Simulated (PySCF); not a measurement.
# GeH₂Cl₂: fields and orbitals, part 3 of 3

For GeH₂Cl₂, the scripts below analyse its density (charges, bond critical points, surface potential), see where an electron leaves and enters and measure its response to a uniform field.

PySCF 2.14.0; Gaussian basis, gas phase.

## (6) Response to an electric field (PBE/def2-tzvp)

Contents of input.py:

```python
import numpy as np
from pyscf import gto, scf, dft
from pyscf.scf import atom_ks, atom_hf
from scipy.linalg import block_diag

def solve(mol, dm0=None, hcore=None):
    mf = (dft.UKS if mol.spin else dft.RKS)(mol, xc='pbe')
    mf.grids.level = 3
    mf = mf.density_fit(auxbasis='def2-universal-jkfit')
    mf.conv_tol, mf.max_cycle = 1e-8, 80
    if hcore is not None:
        mf.get_hcore = lambda *args: hcore
    mf.kernel(dm0)
    if not mf.converged:
        mf = mf.newton().run(mf.mo_coeff, mf.mo_occ, max_cycle=30)
    assert mf.converged, 'SCF not converged'
    return mf

mol = gto.M(atom='''
Cl    -1.69847    -0.64042    -0.00001
Ge    -0.00005     0.58989     0.00000
Cl     1.69857    -0.64035     0.00001
H     -0.00029     1.44829     1.24624
H      0.00030     1.44830    -1.24624
''', basis='def2-tzvp', charge=0, spin=0, verbose=4)
field = np.array([0.004, 0.0, 0.0])  # atomic units
mol.set_common_orig(mol.atom_charges() @ mol.atom_coords() / mol.atom_charges().sum())
mf = solve(mol)
out = dict(dm0=mf.make_rdm1(), d0=mf.dip_moment(unit='AU'), e0=mf.e_tot)
for name, sign in (('p', 1), ('m', -1)):
    h = mf.get_hcore() + sign * np.einsum('x,xij->ij', field, mol.intor('int1e_r'))
    mi = solve(mol, mf.make_rdm1(), h)
    out.update({'dm' + name: mi.make_rdm1(), 'd' + name: mi.dip_moment(unit='AU'), 'e' + name: mi.e_tot})
# spherically averaged free atoms, for the promolecule
atm = atom_ks.get_atm_nrks(mol, xc='pbe')
pro = block_diag(*[(atm[a[0]][2] * atm[a[0]][3]) @ atm[a[0]][2].T for a in mol._atom])
np.savez('result.npz', pro=pro, **out)
```

The run is started by

```sh
OMP_NUM_THREADS=1 python input.py
```

Output:

```text
[ENV] PYSCF_TMPDIR <dir>
[ENV] PYSCF_MAX_MEMORY 2200
[INPUT] verbose = 4
[INPUT] num. atoms = 5
[INPUT] num. electrons = 68
[INPUT] charge = 0
[INPUT] spin (= nelec alpha-beta = 2S) = 0
[INPUT] symmetry False subgroup None
[INPUT] Mole.unit = angstrom
[INPUT] Symbol           X                Y                Z      unit          X                Y                Z       unit  Magmom
[INPUT]  1 Cl    -1.698470000000  -0.640420000000  -0.000010000000 AA   -3.209643130790  -1.210218404694  -0.000018897261 Bohr   0.0
[INPUT]  2 Ge    -0.000050000000   0.589890000000   0.000000000000 AA   -0.000094486306   1.114730543620   0.000000000000 Bohr   0.0
[INPUT]  3 Cl     1.698570000000  -0.640350000000   0.000010000000 AA    3.209832103402  -1.210086123865   0.000018897261 Bohr   0.0
[INPUT]  4 H     -0.000290000000   1.448290000000   1.246240000000 AA   -0.000548020576   2.736871448946   2.355052285478 Bohr   0.0
[INPUT]  5 H      0.000300000000   1.448300000000  -1.246240000000 AA    0.000566917837   2.736890346208  -2.355052285478 Bohr   0.0

nuclear repulsion = 354.262529849415
number of shells = 50
number of NR pGTOs = 242
number of NR cGTOs = 134
basis = def2-tzvp
ecp = {}

******** <class 'pyscf.df.df_jk.DFRKS'> ********
method = DFRKS
initial guess = minao
damping factor = 0
level_shift factor = 0
DIIS = <class 'pyscf.scf.diis.CDIIS'>
diis_start_cycle = 1
diis_space = 8
diis_damp = 0
SCF conv_tol = 1e-08
SCF conv_tol_grad = None
SCF max_cycles = 80
direct_scf = False
XC library pyscf.dft.libxc version 7.0.0
    S. Lehtola, C. Steigemann, M. J.T. Oliveira, and M. A.L. Marques.,  SoftwareX 7, 1–5 (2018)
XC functionals = pbe
    J. P. Perdew, K. Burke, and M. Ernzerhof.,  Phys. Rev. Lett. 77, 3865 (1996)
    J. P. Perdew, K. Burke, and M. Ernzerhof.,  Phys. Rev. Lett. 78, 1396 (1997)
    J. P. Perdew, K. Burke, and M. Ernzerhof.,  Phys. Rev. Lett. 77, 3865 (1996)
    J. P. Perdew, K. Burke, and M. Ernzerhof.,  Phys. Rev. Lett. 78, 1396 (1997)
radial grids:
    Treutler-Ahlrichs [JCP 102, 346 (1995); DOI:10.1063/1.469408] (M4) radial grids

becke partition: Becke, JCP 88, 2547 (1988); DOI:10.1063/1.454033
pruning grids: <function nwchem_prune at 0x705f9e66f600>
grids dens level: 3
symmetrized grids: False
atomic radii adjust function: <function treutler_atomic_radii_adjust at 0x705f9e66fba0>
small_rho_cutoff = 0
Set gradient conv threshold to 0.0001
Initial guess from minao.
tot grids = 78016
init E= -2997.60844047614
  HOMO = -0.309251263789548  LUMO = -0.0583952930023441  gap/eV = 6.82614
cycle= 1 E= -2997.92844662202  delta_E= -0.32  |g|= 0.946  |ddm|= 1.87
  HOMO = -0.246324100057381  LUMO = -0.063411680265267  gap/eV = 4.97730
cycle= 2 E= -2997.76884561348  delta_E= 0.16  |g|= 1.45  |ddm|= 1.22
  HOMO = -0.273910488514767  LUMO = -0.0431338502271181  gap/eV = 6.27975
cycle= 3 E= -2998.00819485043  delta_E= -0.239  |g|= 0.148  |ddm|= 0.874
  HOMO = -0.279174077335141  LUMO = -0.0524162949600829  gap/eV = 6.17039
cycle= 4 E= -2998.01390157759  delta_E= -0.00571  |g|= 0.046  |ddm|= 0.156
  HOMO = -0.280174828006471  LUMO = -0.0515573215357899  gap/eV = 6.22100
cycle= 5 E= -2998.01451261041  delta_E= -0.000611  |g|= 0.00309  |ddm|= 0.0378
  HOMO = -0.279731428537112  LUMO = -0.0513080987798342  gap/eV = 6.21572
cycle= 6 E= -2998.01451471096  delta_E= -2.1e-06  |g|= 0.00154  |ddm|= 0.00436
  HOMO = -0.279737457045322  LUMO = -0.0512928719970688  gap/eV = 6.21629
cycle= 7 E= -2998.01451540265  delta_E= -6.92e-07  |g|= 0.000376  |ddm|= 0.00141
  HOMO = -0.27976877687683  LUMO = -0.0513237289466765  gap/eV = 6.21631
cycle= 8 E= -2998.01451543599  delta_E= -3.33e-08  |g|= 4.2e-05  |ddm|= 0.000302
  HOMO = -0.279764878245595  LUMO = -0.0513211384665445  gap/eV = 6.21627
cycle= 9 E= -2998.01451543626  delta_E= -2.73e-10  |g|= 1.66e-05  |ddm|= 5.02e-05
  HOMO = -0.27976707156584  LUMO = -0.0513230225995762  gap/eV = 6.21628
Extra cycle  E= -2998.01451543622  delta_E= 3.59e-11  |g|= 2.1e-05  |ddm|= 3.68e-05
converged SCF energy = -2998.01451543622
Dipole moment(X, Y, Z, A.U.): -0.00029,  0.60835,  0.00000

******** <class 'pyscf.df.df_jk.DFRKS'> ********
method = DFRKS
initial guess = minao
damping factor = 0
level_shift factor = 0
DIIS = <class 'pyscf.scf.diis.CDIIS'>
diis_start_cycle = 1
diis_space = 8
diis_damp = 0
SCF conv_tol = 1e-08
SCF conv_tol_grad = None
SCF max_cycles = 80
direct_scf = False
XC library pyscf.dft.libxc version 7.0.0
    S. Lehtola, C. Steigemann, M. J.T. Oliveira, and M. A.L. Marques.,  SoftwareX 7, 1–5 (2018)
XC functionals = pbe
    J. P. Perdew, K. Burke, and M. Ernzerhof.,  Phys. Rev. Lett. 77, 3865 (1996)
    J. P. Perdew, K. Burke, and M. Ernzerhof.,  Phys. Rev. Lett. 78, 1396 (1997)
    J. P. Perdew, K. Burke, and M. Ernzerhof.,  Phys. Rev. Lett. 77, 3865 (1996)
    J. P. Perdew, K. Burke, and M. Ernzerhof.,  Phys. Rev. Lett. 78, 1396 (1997)
radial grids:
    Treutler-Ahlrichs [JCP 102, 346 (1995); DOI:10.1063/1.469408] (M4) radial grids

becke partition: Becke, JCP 88, 2547 (1988); DOI:10.1063/1.454033
pruning grids: <function nwchem_prune at 0x705f9e66f600>
grids dens level: 3
symmetrized grids: False
atomic radii adjust function: <function treutler_atomic_radii_adjust at 0x705f9e66fba0>
small_rho_cutoff = 0
Overwritten attributes  get_hcore  of <class 'pyscf.df.df_jk.DFRKS'>
Set gradient conv threshold to 0.0001
tot grids = 78016
init E= -2998.01451425664
  HOMO = -0.275034026934419  LUMO = -0.0517631294346245  gap/eV = 6.07551
cycle= 1 E= -2998.01451551368  delta_E= -1.26e-06  |g|= 0.0365  |ddm|= 0.114
  HOMO = -0.279854899999318  LUMO = -0.0513812145410826  gap/eV = 6.21709
cycle= 2 E= -2998.01385248774  delta_E= 0.000663  |g|= 0.062  |ddm|= 0.101
  HOMO = -0.27829127637953  LUMO = -0.0515248576427428  gap/eV = 6.17063
cycle= 3 E= -2998.0150087862  delta_E= -0.00116  |g|= 0.00495  |ddm|= 0.0587
  HOMO = -0.278213247900316  LUMO = -0.051494872455399  gap/eV = 6.16932
cycle= 4 E= -2998.01501535899  delta_E= -6.57e-06  |g|= 0.000994  |ddm|= 0.00408
  HOMO = -0.278149962676058  LUMO = -0.0515244984232183  gap/eV = 6.16679
cycle= 5 E= -2998.01501566573  delta_E= -3.07e-07  |g|= 0.000292  |ddm|= 0.00119
  HOMO = -0.278144886778223  LUMO = -0.0515129381905159  gap/eV = 6.16697
cycle= 6 E= -2998.01501568027  delta_E= -1.45e-08  |g|= 0.000111  |ddm|= 0.000258
  HOMO = -0.278146149144989  LUMO = -0.0515153763911143  gap/eV = 6.16694
cycle= 7 E= -2998.01501568279  delta_E= -2.52e-09  |g|= 6.03e-06  |ddm|= 7.87e-05
  HOMO = -0.278147019890654  LUMO = -0.0515154759529318  gap/eV = 6.16696
Extra cycle  E= -2998.01501568278  delta_E= 1.18e-11  |g|= 8.46e-06  |ddm|= 1.38e-05
converged SCF energy = -2998.01501568278
Dipole moment(X, Y, Z, A.U.):  0.25042,  0.60807, -0.00001

******** <class 'pyscf.df.df_jk.DFRKS'> ********
method = DFRKS
initial guess = minao
damping factor = 0
level_shift factor = 0
DIIS = <class 'pyscf.scf.diis.CDIIS'>
diis_start_cycle = 1
diis_space = 8
diis_damp = 0
SCF conv_tol = 1e-08
SCF conv_tol_grad = None
SCF max_cycles = 80
direct_scf = False
XC library pyscf.dft.libxc version 7.0.0
    S. Lehtola, C. Steigemann, M. J.T. Oliveira, and M. A.L. Marques.,  SoftwareX 7, 1–5 (2018)
XC functionals = pbe
    J. P. Perdew, K. Burke, and M. Ernzerhof.,  Phys. Rev. Lett. 77, 3865 (1996)
    J. P. Perdew, K. Burke, and M. Ernzerhof.,  Phys. Rev. Lett. 78, 1396 (1997)
    J. P. Perdew, K. Burke, and M. Ernzerhof.,  Phys. Rev. Lett. 77, 3865 (1996)
    J. P. Perdew, K. Burke, and M. Ernzerhof.,  Phys. Rev. Lett. 78, 1396 (1997)
radial grids:
    Treutler-Ahlrichs [JCP 102, 346 (1995); DOI:10.1063/1.469408] (M4) radial grids

becke partition: Becke, JCP 88, 2547 (1988); DOI:10.1063/1.454033
pruning grids: <function nwchem_prune at 0x705f9e66f600>
grids dens level: 3
symmetrized grids: False
atomic radii adjust function: <function treutler_atomic_radii_adjust at 0x705f9e66fba0>
small_rho_cutoff = 0
Set gradient conv threshold to 0.0001
tot grids = 78016
init E= -2998.01451661581
  HOMO = -0.275047272955715  LUMO = -0.0517651999791188  gap/eV = 6.07581
cycle= 1 E= -2998.01451787011  delta_E= -1.25e-06  |g|= 0.0365  |ddm|= 0.114
  HOMO = -0.279853588618038  LUMO = -0.0513815202281014  gap/eV = 6.21704
cycle= 2 E= -2998.01385484279  delta_E= 0.000663  |g|= 0.062  |ddm|= 0.101
  HOMO = -0.278300338403829  LUMO = -0.0515260923662064  gap/eV = 6.17084
cycle= 3 E= -2998.01501115428  delta_E= -0.00116  |g|= 0.00495  |ddm|= 0.0587
  HOMO = -0.278222406980356  LUMO = -0.0514962495618604  gap/eV = 6.16953
cycle= 4 E= -2998.01501772658  delta_E= -6.57e-06  |g|= 0.000993  |ddm|= 0.00408
  HOMO = -0.27815925578551  LUMO = -0.0515258203122658  gap/eV = 6.16701
cycle= 5 E= -2998.0150180331  delta_E= -3.07e-07  |g|= 0.000291  |ddm|= 0.00119
  HOMO = -0.278154213834222  LUMO = -0.0515142788237929  gap/eV = 6.16719
cycle= 6 E= -2998.01501804753  delta_E= -1.44e-08  |g|= 0.000111  |ddm|= 0.000257
  HOMO = -0.278155470908388  LUMO = -0.0515167240420925  gap/eV = 6.16715
cycle= 7 E= -2998.01501805007  delta_E= -2.53e-09  |g|= 6.03e-06  |ddm|= 7.87e-05
  HOMO = -0.278156340601944  LUMO = -0.0515168230157919  gap/eV = 6.16718
Extra cycle  E= -2998.01501805006  delta_E= 3.18e-12  |g|= 8.46e-06  |ddm|= 1.38e-05
converged SCF energy = -2998.01501805006
Dipole moment(X, Y, Z, A.U.): -0.25101,  0.60807,  0.00001
Spherically averaged atomic KS for {'Ge', 'H', 'Cl'}

******** <class 'pyscf.scf.atom_ks.AtomSphAverageRKS'> ********
method = AtomSphAverageRKS
initial guess = vsap
damping factor = 0
level_shift factor = 0
diis_start_cycle = 1
diis_space = 12
SCF conv_tol = 1e-09
SCF conv_tol_grad = None
SCF max_cycles = 50
direct_scf = True
direct_scf_tol = 1e-13
XC library pyscf.dft.libxc version 7.0.0
    S. Lehtola, C. Steigemann, M. J.T. Oliveira, and M. A.L. Marques.,  SoftwareX 7, 1–5 (2018)
XC functionals = pbe
    J. P. Perdew, K. Burke, and M. Ernzerhof.,  Phys. Rev. Lett. 77, 3865 (1996)
    J. P. Perdew, K. Burke, and M. Ernzerhof.,  Phys. Rev. Lett. 78, 1396 (1997)
    J. P. Perdew, K. Burke, and M. Ernzerhof.,  Phys. Rev. Lett. 77, 3865 (1996)
    J. P. Perdew, K. Burke, and M. Ernzerhof.,  Phys. Rev. Lett. 78, 1396 (1997)
radial grids:
    Treutler-Ahlrichs [JCP 102, 346 (1995); DOI:10.1063/1.469408] (M4) radial grids

becke partition: Becke, JCP 88, 2547 (1988); DOI:10.1063/1.454033
pruning grids: <function nwchem_prune at 0x705f9e66f600>
grids dens level: 3
symmetrized grids: False
atomic radii adjust function: <function treutler_atomic_radii_adjust at 0x705f9e66fba0>
User specified grid scheme (100, 434)
small_rho_cutoff = 0
Set gradient conv threshold to 3.16228e-05
tot grids = 23744
init E= -105.681885767684
cycle= 1 E= -105.68355734351  delta_E= -0.00167  |g|=    0  |ddm|= 0.136
cycle= 2 E= -105.683715309018  delta_E= -0.000158  |g|=    0  |ddm|= 0.0935
cycle= 3 E= -105.684140275589  delta_E= -0.000425  |g|=    0  |ddm|= 0.05
cycle= 4 E= -105.684141443488  delta_E= -1.17e-06  |g|=    0  |ddm|= 0.00917
cycle= 5 E= -105.684144742245  delta_E= -3.3e-06  |g|=    0  |ddm|= 0.00452
cycle= 6 E= -105.684144749519  delta_E= -7.27e-09  |g|=    0  |ddm|= 0.000669
cycle= 7 E= -105.684144770645  delta_E= -2.11e-08  |g|=    0  |ddm|= 0.000303
cycle= 8 E= -105.684144770623  delta_E= 2.21e-11  |g|=    0  |ddm|= 3.73e-05
Extra cycle  E= -105.684144770647  delta_E= -2.39e-11  |g|=    0  |ddm|= 4.04e-05
Atomic HF for atom  Cl  converged. SCF energy = -105.684144770647

******** <class 'pyscf.scf.atom_ks.AtomSphAverageRKS'> ********
method = AtomSphAverageRKS
initial guess = vsap
damping factor = 0
level_shift factor = 0
diis_start_cycle = 1
diis_space = 12
SCF conv_tol = 1e-09
SCF conv_tol_grad = None
SCF max_cycles = 50
direct_scf = True
direct_scf_tol = 1e-13
XC library pyscf.dft.libxc version 7.0.0
    S. Lehtola, C. Steigemann, M. J.T. Oliveira, and M. A.L. Marques.,  SoftwareX 7, 1–5 (2018)
XC functionals = pbe
    J. P. Perdew, K. Burke, and M. Ernzerhof.,  Phys. Rev. Lett. 77, 3865 (1996)
    J. P. Perdew, K. Burke, and M. Ernzerhof.,  Phys. Rev. Lett. 78, 1396 (1997)
    J. P. Perdew, K. Burke, and M. Ernzerhof.,  Phys. Rev. Lett. 77, 3865 (1996)
    J. P. Perdew, K. Burke, and M. Ernzerhof.,  Phys. Rev. Lett. 78, 1396 (1997)
radial grids:
    Treutler-Ahlrichs [JCP 102, 346 (1995); DOI:10.1063/1.469408] (M4) radial grids

becke partition: Becke, JCP 88, 2547 (1988); DOI:10.1063/1.454033
pruning grids: <function nwchem_prune at 0x705f9e66f600>
grids dens level: 3
symmetrized grids: False
atomic radii adjust function: <function treutler_atomic_radii_adjust at 0x705f9e66fba0>
User specified grid scheme (100, 434)
small_rho_cutoff = 0
Set gradient conv threshold to 3.16228e-05
tot grids = 22928
init E= -1722.28670477129
cycle= 1 E= -1722.27194169182  delta_E= 0.0148  |g|=    0  |ddm|= 0.424
cycle= 2 E= -1722.23170184403  delta_E= 0.0402  |g|=    0  |ddm|= 0.631
cycle= 3 E= -1722.30873348247  delta_E= -0.077  |g|=    0  |ddm|= 0.32
cycle= 4 E= -1722.30743204209  delta_E= 0.0013  |g|=    0  |ddm|= 0.125
cycle= 5 E= -1722.31025298606  delta_E= -0.00282  |g|=    0  |ddm|= 0.0658
cycle= 6 E= -1722.31021006173  delta_E= 4.29e-05  |g|=    0  |ddm|= 0.0222
cycle= 7 E= -1722.31030082305  delta_E= -9.08e-05  |g|=    0  |ddm|= 0.0116
cycle= 8 E= -1722.31029941999  delta_E= 1.4e-06  |g|=    0  |ddm|= 0.00402
cycle= 9 E= -1722.31030240304  delta_E= -2.98e-06  |g|=    0  |ddm|= 0.00211
cycle= 10 E= -1722.31030235736  delta_E= 4.57e-08  |g|=    0  |ddm|= 0.000723
cycle= 11 E= -1722.31030245451  delta_E= -9.72e-08  |g|=    0  |ddm|= 0.000381
cycle= 12 E= -1722.31030245303  delta_E= 1.48e-09  |g|=    0  |ddm|= 0.00013
cycle= 13 E= -1722.31030245623  delta_E= -3.2e-09  |g|=    0  |ddm|= 8.35e-05
cycle= 14 E= -1722.31030245624  delta_E= -1e-11  |g|=    0  |ddm|= 3.58e-06
Extra cycle  E= -1722.31030245623  delta_E= 5.46e-12  |g|=    0  |ddm|= 5.81e-06
Atomic HF for atom  Ge  converged. SCF energy = -1722.31030245623

******** <class 'pyscf.scf.atom_ks.AtomSphAverageRKS'> ********
method = AtomSphAverageRKS
initial guess = vsap
damping factor = 0
level_shift factor = 0
diis_start_cycle = 1
diis_space = 12
SCF conv_tol = 1e-09
SCF conv_tol_grad = None
SCF max_cycles = 50
direct_scf = True
direct_scf_tol = 1e-13
XC library pyscf.dft.libxc version 7.0.0
    S. Lehtola, C. Steigemann, M. J.T. Oliveira, and M. A.L. Marques.,  SoftwareX 7, 1–5 (2018)
XC functionals = pbe
    J. P. Perdew, K. Burke, and M. Ernzerhof.,  Phys. Rev. Lett. 77, 3865 (1996)
    J. P. Perdew, K. Burke, and M. Ernzerhof.,  Phys. Rev. Lett. 78, 1396 (1997)
    J. P. Perdew, K. Burke, and M. Ernzerhof.,  Phys. Rev. Lett. 77, 3865 (1996)
    J. P. Perdew, K. Burke, and M. Ernzerhof.,  Phys. Rev. Lett. 78, 1396 (1997)
radial grids:
    Treutler-Ahlrichs [JCP 102, 346 (1995); DOI:10.1063/1.469408] (M4) radial grids

becke partition: Becke, JCP 88, 2547 (1988); DOI:10.1063/1.454033
pruning grids: <function nwchem_prune at 0x705f9e66f600>
grids dens level: 3
symmetrized grids: False
atomic radii adjust function: <function treutler_atomic_radii_adjust at 0x705f9e66fba0>
User specified grid scheme (100, 434)
small_rho_cutoff = 0
Set gradient conv threshold to 3.16228e-05
tot grids = 26240
init E= 353.81856344954
cycle= 1 E= 353.804562293475  delta_E= -0.014  |g|=    0  |ddm|= 0.335
cycle= 2 E= 353.804185911994  delta_E= -0.000376  |g|=    0  |ddm|= 0.0516
cycle= 3 E= 353.804171963562  delta_E= -1.39e-05  |g|=    0  |ddm|= 0.0102
cycle= 4 E= 353.804171465819  delta_E= -4.98e-07  |g|=    0  |ddm|= 0.00191
cycle= 5 E= 353.804171447921  delta_E= -1.79e-08  |g|=    0  |ddm|= 0.000363
cycle= 6 E= 353.804171447278  delta_E= -6.43e-10  |g|=    0  |ddm|= 6.87e-05
Extra cycle  E= 353.804171447255  delta_E= -2.31e-11  |g|=    0  |ddm|= 1.3e-05
Atomic HF for atom  H  converged. SCF energy = 353.804171447255
```

Wall time 35 s (1 thread of Intel Xeon Platinum 8259CL at 2.50GHz (Skylake/Cascade Lake), shared host); peak memory 0.48 GiB.

## (7) Analysis of result.npz

Change of the density in a field of 0.21 V/Å.

The induced dipole is 0.64 D (along the field); α along this axis, from the fields in both directions, is 63 bohr³ (9.3 Å³).

Electrons gather most on Cl1 (Hirshfeld charge changes by −0.021 e) and leave Cl3 most (+0.021 e); 0.049 electrons are displaced in all.

## (8) What came out

What follows sums up all 3 parts.

| quantity | value |
| --- | --- |
| dipole moment (PBE/def2-tzvp) | 1.55 D |
| HOMO, LUMO (PBE/def2-tzvp) | -7.61, -1.40 eV |
| vertical ionisation energy (PBE/def2-tzvp) | 10.62 eV |
| polarisability along the field (PBE/def2-tzvp) | 62.7 bohr³ |

At PBE/def2-tzvp: The highest Hirshfeld charge is on Ge2 (+0.35 e), the lowest on Cl1 and Cl3 (−0.13 e). The ionisation energy from two SCF runs, 10.62 eV, lies 3.0 eV above −ε(HOMO) = 7.61 eV of the same level, PBE/def2-tzvp, since self-interaction lifts this functional's HOMO. All values hold at the given geometry, in the gas phase.
